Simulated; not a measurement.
**In₂O₃: a line through a two-coordinate scan**

One line of a two-coordinate grid on In2O3 (R-3c, No. 167; 10 atoms in the cell): lattice constant c is varied, at lattice constant a (and b) = 5.296 Å.

Computed with an electronic-structure code (DFT PBE, scalar-relativistic, plane waves, PAW, unless a step's input says otherwise).

16 further runs of the same task are left out: 16 set aside as unsound or not needed.

### 1 Starting point

The structure is trigonal, space group R-3c (No. 167). The conventional cell has a = 5.575 Å, b = 5.575 Å, c = 14.755 Å, α = 90.00°, β = 90.00°, γ = 120.00°. In (site symmetry 3) is surrounded by 6 O at 2.16 to 2.29 Å. O (site symmetry 2) is surrounded by 4 In at 2.16 to 2.29 Å.

Structure file:

```
In O
1.0
     2.78755    1.60939    4.91843
    -2.78755    1.60939    4.91843
     0.00000   -3.21878    4.91843
In O
4 6
Direct
  0.35720 0.35720 0.35720
  0.14280 0.14280 0.14280
  0.64280 0.64280 0.64280
  0.85720 0.85720 0.85720
  0.54651 0.95349 0.25000
  0.25000 0.54651 0.95349
  0.95349 0.25000 0.54651
  0.45349 0.04651 0.75000
  0.75000 0.45349 0.04651
  0.04651 0.75000 0.45349
```

It is the result of an earlier relaxation at this level (volume 13.24 Å³/atom; gap on the mesh: 0.97 eV).

### 2 The scan

The energy is mapped over the lattice constants a and c of the conventional cell.

- lattice constant a (and b): 7 values from 5.296 to 5.854 Å
- lattice constant c: 7 values from 14.018 to 15.493 Å

Nothing else is relaxed (fractional coordinates fixed). Energies count from the relaxed crystal. Points are written as (first, second).

### 3 Grid point (5.296 Å, 14.018 Å)

File input.yaml:

```yaml
crystal:
  lattice:
    - [2.64815, 1.5289101154, 4.6725]
    - [-2.64815, 1.5289101154, 4.6725]
    - [0.0, -3.0578202307, 4.6725]
  atoms:
    - { symbol: In, position: [0.357202137, 0.357202137, 0.357202137] }
    - { symbol: In, position: [0.142797863, 0.142797863, 0.142797863] }
    - { symbol: In, position: [0.642797863, 0.642797863, 0.642797863] }
    - { symbol: In, position: [0.857202137, 0.857202137, 0.857202137] }
    - { symbol: O, position: [0.5465056545, 0.9534943455, 0.25] }
    - { symbol: O, position: [0.25, 0.5465056545, 0.9534943455] }
    - { symbol: O, position: [0.9534943455, 0.25, 0.5465056545] }
    - { symbol: O, position: [0.4534943455, 0.0465056545, 0.75] }
    - { symbol: O, position: [0.75, 0.4534943455, 0.0465056545] }
    - { symbol: O, position: [0.0465056545, 0.75, 0.4534943455] }
basis:
  ecutwfc: 520.0
kpoints:
  mp_grid: { grid: [6, 6, 6] }
hamiltonian:
  xc: pbe
scf:
  occupations: { method: gaussian, width: 0.05 }
output:
  forces: true
  stress: true
  eigenvalues: true
```

Run with:

```console
$ dft run input.yaml --threads 2 --pin off --max-ram 4096MiB --backend cpu --events-out ev --progress --plain --runs-dir out
```

Output, shortened:

```text
Warning: RAYON_NUM_THREADS=2 ignored (pool sized by the plan → 2); use --threads N
[...]
Pseudopotentials: kind: paw
Pseudopotential: In, paw, valence charge 13, recommended cutoff 420 eV (normal), In.paw
Pseudopotential: O, paw, valence charge 6, recommended cutoff 420 eV (normal), O.paw
Functional definition: PBE
[...]
Crystal: 10 atoms, lattice volume = 113.508 Å³
Basis set: ecut = 520 eV, 3053 PW (Γ), exchange–correlation on 90×90×90 points (8 copies of the dense FFT grid, shifted against one another)
Bands: 54, of which v1, the nominal top of the filled ones, is band 44 counted from 1 (43 counted from 0)
Symmetry: 12 space group operations
Space group: R-3c (ITA 167), of the structure as read, at distance tolerance 4.8e-5 Å
k-points: 32 of 216
[...]
SCF iter   1: F=—  HF=-25794.765094 eV  |F-HF|=—  |Δ(HF+E_count)|=         —  Δρ=1.55e-3  dr2=5.61e-4  ethr=1.77e-3  ⟨swp⟩=6.5  Hψ=7746  notcnv=0  defer=17
[...]
SCF iter   6: F=-25794.766241 eV  HF=-25794.766241 eV  |F-HF|=3.38e-8  |Δ(HF+E_count)|=   1.75e-7  Δρ=7.65e-6  dr2=6.35e-8  ethr=1.14e-10  ⟨swp⟩=9.3  Hψ=6314  notcnv=0
[...]
SCF converged after 6 iterations
Free energy (F): -25794.766241 eV
[...]
E sigma→0 (E₀):  -25794.766241 eV
Fermi energy:    11.772791 eV
[...]
--- Forces (eV/Å), atoms counted from 1 ---
  atom   1  In     0.00000000     0.00000000     0.36534884
  atom   2  In     0.00000000    -0.00000000    -0.36534884
  atom   3  In    -0.00000000    -0.00000000    -0.36534884
  atom   4  In    -0.00000000     0.00000000     0.36534884
  atom   5  O     -0.02372395     0.00000000     0.00000000
  atom   6  O      0.01186198    -0.02054554     0.00000000
  atom   7  O      0.01186198     0.02054554    -0.00000000
  atom   8  O      0.02372395    -0.00000000    -0.00000000
[...]
--- Stress (GPa, compression-positive) ---
       35.758788       0.000000       0.000000
        0.000000      35.758788      -0.000000
        0.000000      -0.000000      30.777862
  P = ⅓ Tr σ = 34.0985 GPa (340.985 kbar)
--- Band table (eV; the first three rows and the last of 32) ---
[...]
```

Wall time 6.7 s (2 threads of Intel Xeon Platinum 8375C at 2.90GHz (Ice Lake), shared host); peak memory 0.62 GiB.

Energy on the map's scale: 174 meV/atom.

### 4 Point (5.296 Å, 14.263 Å)

input.yaml, as its differences from that of step 3:

```diff
@@ -2,5 +2,5 @@
   lattice:
-    - [2.64815, 1.5289101154, 4.6725]
-    - [-2.64815, 1.5289101154, 4.6725]
-    - [0.0, -3.0578202307, 4.6725]
+    - [2.64815, 1.5289101154, 4.7544666667]
+    - [-2.64815, 1.5289101154, 4.7544666667]
+    - [0.0, -3.0578202307, 4.7544666667]
   atoms:
```

Run with:

```console
$ dft run input.yaml --threads 2 --pin off --max-ram 4096MiB --backend cpu --events-out ev --progress --plain --runs-dir out
```

Output, shortened:

```text
Warning: RAYON_NUM_THREADS=2 ignored (pool sized by the plan → 2); use --threads N
[...]
Pseudopotentials: kind: paw
Pseudopotential: In, paw, valence charge 13, recommended cutoff 420 eV (normal), In.paw
Pseudopotential: O, paw, valence charge 6, recommended cutoff 420 eV (normal), O.paw
Functional definition: PBE
[...]
Crystal: 10 atoms, lattice volume = 115.499 Å³
Basis set: ecut = 520 eV, 3143 PW (Γ), exchange–correlation on 90×90×90 points (8 copies of the dense FFT grid, shifted against one another)
Bands: 54, of which v1, the nominal top of the filled ones, is band 44 counted from 1 (43 counted from 0)
Symmetry: 12 space group operations
Space group: R-3c (ITA 167), of the structure as read, at distance tolerance 4.9e-5 Å
k-points: 32 of 216
[...]
SCF iter   1: F=—  HF=-25795.107304 eV  |F-HF|=—  |Δ(HF+E_count)|=         —  Δρ=1.47e-3  dr2=4.57e-4  ethr=1.77e-3  ⟨swp⟩=6.4  Hψ=7589  notcnv=0  defer=13
[...]
SCF iter   6: F=-25795.108408 eV  HF=-25795.108408 eV  |F-HF|=1.15e-8  |Δ(HF+E_count)|=   8.50e-8  Δρ=4.84e-6  dr2=2.60e-8  ethr=1.14e-10  ⟨swp⟩=8.7  Hψ=6075  notcnv=0
[...]
SCF converged after 6 iterations
Free energy (F): -25795.108408 eV
[...]
E sigma→0 (E₀):  -25795.108408 eV
Fermi energy:    11.421509 eV
[...]
--- Forces (eV/Å), atoms counted from 1 ---
  atom   1  In     0.00000000     0.00000000     0.08876080
  atom   2  In     0.00000000    -0.00000000    -0.08876080
  atom   3  In    -0.00000000    -0.00000000    -0.08876080
  atom   4  In    -0.00000000     0.00000000     0.08876080
  atom   5  O     -0.09244240    -0.00000000     0.00000000
  atom   6  O      0.04622120    -0.08005747     0.00000000
  atom   7  O      0.04622120     0.08005747    -0.00000000
  atom   8  O      0.09244240     0.00000000     0.00000000
[...]
--- Stress (GPa, compression-positive) ---
       32.025190       0.000000      -0.000000
        0.000000      32.025190      -0.000000
       -0.000000      -0.000000      24.367544
  P = ⅓ Tr σ = 29.4726 GPa (294.726 kbar)
--- Band table (eV; the first three rows and the last of 32) ---
[...]
```

Run time: 7.4 s. Hardware: 2 threads of Intel Xeon Platinum 8375C at 2.90GHz (Ice Lake), shared host; peak memory 0.62 GiB.

That is 140 meV/atom from the zero.

### 5 Grid point (5.296 Å, 14.755 Å)

input.yaml, as its differences from that of step 4:

```diff
@@ -2,5 +2,5 @@
   lattice:
-    - [2.64815, 1.5289101154, 4.7544666667]
-    - [-2.64815, 1.5289101154, 4.7544666667]
-    - [0.0, -3.0578202307, 4.7544666667]
+    - [2.64815, 1.5289101154, 4.9184289519]
+    - [-2.64815, 1.5289101154, 4.9184289519]
+    - [0.0, -3.0578202307, 4.9184289519]
   atoms:
```

Run with:

```console
$ dft run input.yaml --threads 2 --pin off --max-ram 4096MiB --backend cpu --events-out ev --progress --plain --runs-dir out
```

Output, shortened:

```text
Warning: RAYON_NUM_THREADS=2 ignored (pool sized by the plan → 2); use --threads N
[...]
Pseudopotentials: kind: paw
Pseudopotential: In, paw, valence charge 13, recommended cutoff 420 eV (normal), In.paw
Pseudopotential: O, paw, valence charge 6, recommended cutoff 420 eV (normal), O.paw
Functional definition: PBE
[...]
Crystal: 10 atoms, lattice volume = 119.482 Å³
Basis set: ecut = 520 eV, 3217 PW (Γ), exchange–correlation on 90×90×90 points (8 copies of the dense FFT grid, shifted against one another)
Bands: 54, of which v1, the nominal top of the filled ones, is band 44 counted from 1 (43 counted from 0)
Symmetry: 12 space group operations
Space group: R-3c (ITA 167), of the structure as read, at distance tolerance 4.9e-5 Å
k-points: 32 of 216
[...]
SCF iter   1: F=—  HF=-25795.567197 eV  |F-HF|=—  |Δ(HF+E_count)|=         —  Δρ=1.36e-3  dr2=4.40e-4  ethr=1.77e-3  ⟨swp⟩=6.2  Hψ=7455  notcnv=0  defer=20
[...]
SCF iter   7: F=-25795.568353 eV  HF=-25795.568353 eV  |F-HF|=1.51e-8  |Δ(HF+E_count)|=   5.69e-9  Δρ=4.32e-6  dr2=2.06e-8  ethr=1.14e-10  ⟨swp⟩=8.3  Hψ=5895  notcnv=0
[...]
SCF converged after 7 iterations
Free energy (F): -25795.568353 eV
[...]
E sigma→0 (E₀):  -25795.568353 eV
Fermi energy:    10.748169 eV
[...]
--- Forces (eV/Å), atoms counted from 1 ---
  atom   1  In     0.00000000    -0.00000000    -0.34066892
  atom   2  In     0.00000000     0.00000000     0.34066892
  atom   3  In    -0.00000000     0.00000000     0.34066892
  atom   4  In    -0.00000000    -0.00000000    -0.34066892
  atom   5  O     -0.18016712     0.00000000     0.00000000
  atom   6  O      0.09008356    -0.15602930     0.00000000
  atom   7  O      0.09008356     0.15602930    -0.00000000
  atom   8  O      0.18016712    -0.00000000     0.00000000
[...]
--- Stress (GPa, compression-positive) ---
       25.531034       0.000000       0.000000
        0.000000      25.531034      -0.000000
       -0.000000      -0.000000      12.926689
  P = ⅓ Tr σ = 21.3296 GPa (213.296 kbar)
--- Band table (eV; the first three rows and the last of 32) ---
[...]
```

It took 8.3 s on 2 threads of Intel Xeon Platinum 8375C at 2.90GHz (Ice Lake), shared host; peak memory 0.6 GiB.

That is 94 meV/atom from the zero.

### 6 The run at (5.296 Å, 15.001 Å)

input.yaml, as its differences from that of step 5:

```diff
@@ -2,5 +2,5 @@
   lattice:
-    - [2.64815, 1.5289101154, 4.9184289519]
-    - [-2.64815, 1.5289101154, 4.9184289519]
-    - [0.0, -3.0578202307, 4.9184289519]
+    - [2.64815, 1.5289101154, 5.0004]
+    - [-2.64815, 1.5289101154, 5.0004]
+    - [0.0, -3.0578202307, 5.0004]
   atoms:
```

Run with:

```console
$ dft run input.yaml --threads 2 --pin off --max-ram 4096MiB --backend cpu --events-out ev --progress --plain --runs-dir out
```

Output, shortened:

```text
Warning: RAYON_NUM_THREADS=2 ignored (pool sized by the plan → 2); use --threads N
[...]
Pseudopotentials: kind: paw
Pseudopotential: In, paw, valence charge 13, recommended cutoff 420 eV (normal), In.paw
Pseudopotential: O, paw, valence charge 6, recommended cutoff 420 eV (normal), O.paw
Functional definition: PBE
[...]
Crystal: 10 atoms, lattice volume = 121.473 Å³
Basis set: ecut = 520 eV, 3241 PW (Γ), exchange–correlation on 90×90×90 points (8 copies of the dense FFT grid, shifted against one another)
Bands: 54, of which v1, the nominal top of the filled ones, is band 44 counted from 1 (43 counted from 0)
Symmetry: 12 space group operations
Space group: R-3c (ITA 167), of the structure as read, at distance tolerance 5.0e-5 Å
k-points: 32 of 216
[...]
SCF iter   1: F=—  HF=-25795.695806 eV  |F-HF|=—  |Δ(HF+E_count)|=         —  Δρ=1.35e-3  dr2=5.43e-4  ethr=1.77e-3  ⟨swp⟩=6.1  Hψ=7231  notcnv=0  defer=14
[...]
SCF iter   7: F=-25795.696957 eV  HF=-25795.696957 eV  |F-HF|=2.37e-8  |Δ(HF+E_count)|=   1.93e-9  Δρ=5.31e-6  dr2=3.36e-8  ethr=1.14e-10  ⟨swp⟩=8.6  Hψ=5939  notcnv=0
[...]
SCF converged after 7 iterations
Free energy (F): -25795.696957 eV
[...]
E sigma→0 (E₀):  -25795.696957 eV
Fermi energy:    10.425062 eV
[...]
--- Forces (eV/Å), atoms counted from 1 ---
  atom   1  In    -0.00000000    -0.00000000    -0.49932715
  atom   2  In    -0.00000000     0.00000000     0.49932715
  atom   3  In     0.00000000     0.00000000     0.49932715
  atom   4  In     0.00000000    -0.00000000    -0.49932715
  atom   5  O     -0.20258108     0.00000000     0.00000000
  atom   6  O      0.10129054    -0.17544036     0.00000000
  atom   7  O      0.10129054     0.17544036    -0.00000000
  atom   8  O      0.20258108     0.00000000     0.00000000
[...]
--- Stress (GPa, compression-positive) ---
       22.716280       0.000000      -0.000000
        0.000000      22.716280      -0.000000
       -0.000000      -0.000000       7.834668
  P = ⅓ Tr σ = 17.7557 GPa (177.557 kbar)
--- Band table (eV; the first three rows and the last of 32) ---
[...]
```

It took 7.3 s on 2 threads of Intel Xeon Platinum 8375C at 2.90GHz (Ice Lake), shared host; peak memory 0.64 GiB.

That is 81 meV/atom from the zero.

### 7 The run at (5.296 Å, 15.247 Å)

input.yaml, as its differences from that of step 6:

```diff
@@ -2,5 +2,5 @@
   lattice:
-    - [2.64815, 1.5289101154, 5.0004]
-    - [-2.64815, 1.5289101154, 5.0004]
-    - [0.0, -3.0578202307, 5.0004]
+    - [2.64815, 1.5289101154, 5.0823666667]
+    - [-2.64815, 1.5289101154, 5.0823666667]
+    - [0.0, -3.0578202307, 5.0823666667]
   atoms:
```

Run with:

```console
$ dft run input.yaml --threads 2 --pin off --max-ram 4096MiB --backend cpu --events-out ev --progress --plain --runs-dir out
```

Output, shortened:

```text
Warning: RAYON_NUM_THREADS=2 ignored (pool sized by the plan → 2); use --threads N
[...]
Pseudopotentials: kind: paw
Pseudopotential: In, paw, valence charge 13, recommended cutoff 420 eV (normal), In.paw
Pseudopotential: O, paw, valence charge 6, recommended cutoff 420 eV (normal), O.paw
Functional definition: PBE
[...]
Crystal: 10 atoms, lattice volume = 123.464 Å³
Basis set: ecut = 520 eV, 3283 PW (Γ), exchange–correlation on 90×90×90 points (8 copies of the dense FFT grid, shifted against one another)
Bands: 54, of which v1, the nominal top of the filled ones, is band 44 counted from 1 (43 counted from 0)
Symmetry: 12 space group operations
Space group: R-3c (ITA 167), of the structure as read, at distance tolerance 5.0e-5 Å
k-points: 32 of 216
[...]
SCF iter   1: F=—  HF=-25795.763553 eV  |F-HF|=—  |Δ(HF+E_count)|=         —  Δρ=1.36e-3  dr2=6.87e-4  ethr=1.77e-3  ⟨swp⟩=6.2  Hψ=7200  notcnv=0  defer=12
[...]
SCF iter   7: F=-25795.764681 eV  HF=-25795.764681 eV  |F-HF|=6.84e-9  |Δ(HF+E_count)|=   3.35e-8  Δρ=3.55e-6  dr2=1.62e-8  ethr=1.14e-10  ⟨swp⟩=8.7  Hψ=6004  notcnv=0
[...]
SCF converged after 7 iterations
Free energy (F): -25795.764681 eV
[...]
E sigma→0 (E₀):  -25795.764681 eV
Fermi energy:    10.110377 eV
[...]
--- Forces (eV/Å), atoms counted from 1 ---
  atom   1  In     0.00000000    -0.00000000    -0.62429202
  atom   2  In     0.00000000     0.00000000     0.62429202
  atom   3  In    -0.00000000     0.00000000     0.62429202
  atom   4  In    -0.00000000    -0.00000000    -0.62429202
  atom   5  O     -0.21282139    -0.00000000     0.00000000
  atom   6  O      0.10641070    -0.18430873     0.00000000
  atom   7  O      0.10641070     0.18430873    -0.00000000
  atom   8  O      0.21282139     0.00000000     0.00000000
[...]
--- Stress (GPa, compression-positive) ---
       20.156531       0.000000       0.000000
        0.000000      20.156531      -0.000000
        0.000000      -0.000000       3.124119
  P = ⅓ Tr σ = 14.4791 GPa (144.791 kbar)
--- Band table (eV; the first three rows and the last of 32) ---
[...]
```

Wall time 6.6 s (2 threads of Intel Xeon Platinum 8375C at 2.90GHz (Ice Lake), shared host); peak memory 0.64 GiB.

Energy on the map's scale: 74 meV/atom.

### 8 What came out

| lattice constant c (Å) | step | energy (meV/atom) | slope (meV/atom per Å) | pressure (GPa) | band gap on the k-mesh (eV) | largest force on an atom (eV/Å) |
| --- | --- | --- | --- | --- | --- | --- |
| 14.018 | 3 | 174 | −156 | 34.1 | 1.98 | 0.36 |
| 14.263 | 4 | 140 | −123 | 29.5 | 1.85 | 0.09 |
| 14.509 | – | 113 | −93 | 25.2 | 1.71 | 0.15 |
| 14.755 | 5 | 94 | −65 | 21.3 | 1.57 | 0.34 |
| 15.001 | 6 | 81 | −40 | 17.8 | 1.42 | 0.50 |
| 15.247 | 7 | 74 | −16 | 14.5 | 1.27 | 0.62 |
| 15.493 | – | 73 | 6 | 11.5 | 1.11 | 0.72 |

Energies count from the relaxed crystal. Rows without a step come from runs not printed here or follow by symmetry. Slopes come from the forces (and the stress, where the cell changes), not from differences of energies.

The lowest point computed is at the end of the line, 15.493 Å, but the slope there points inward, so the minimum lies between it and the next point. The highest point computed, at 14.018 Å, lies 101 meV/atom above the lowest. This is one cut through a surface in two coordinates; the map's lowest point lies off it. A rigid map gives upper bounds: relaxing the other coordinates can only lower a point. The gap on the mesh closes on part of the grid.

These are semilocal Kohn-Sham gaps, which aren't the measured quantity. Such gaps usually fall short of the measured ones.
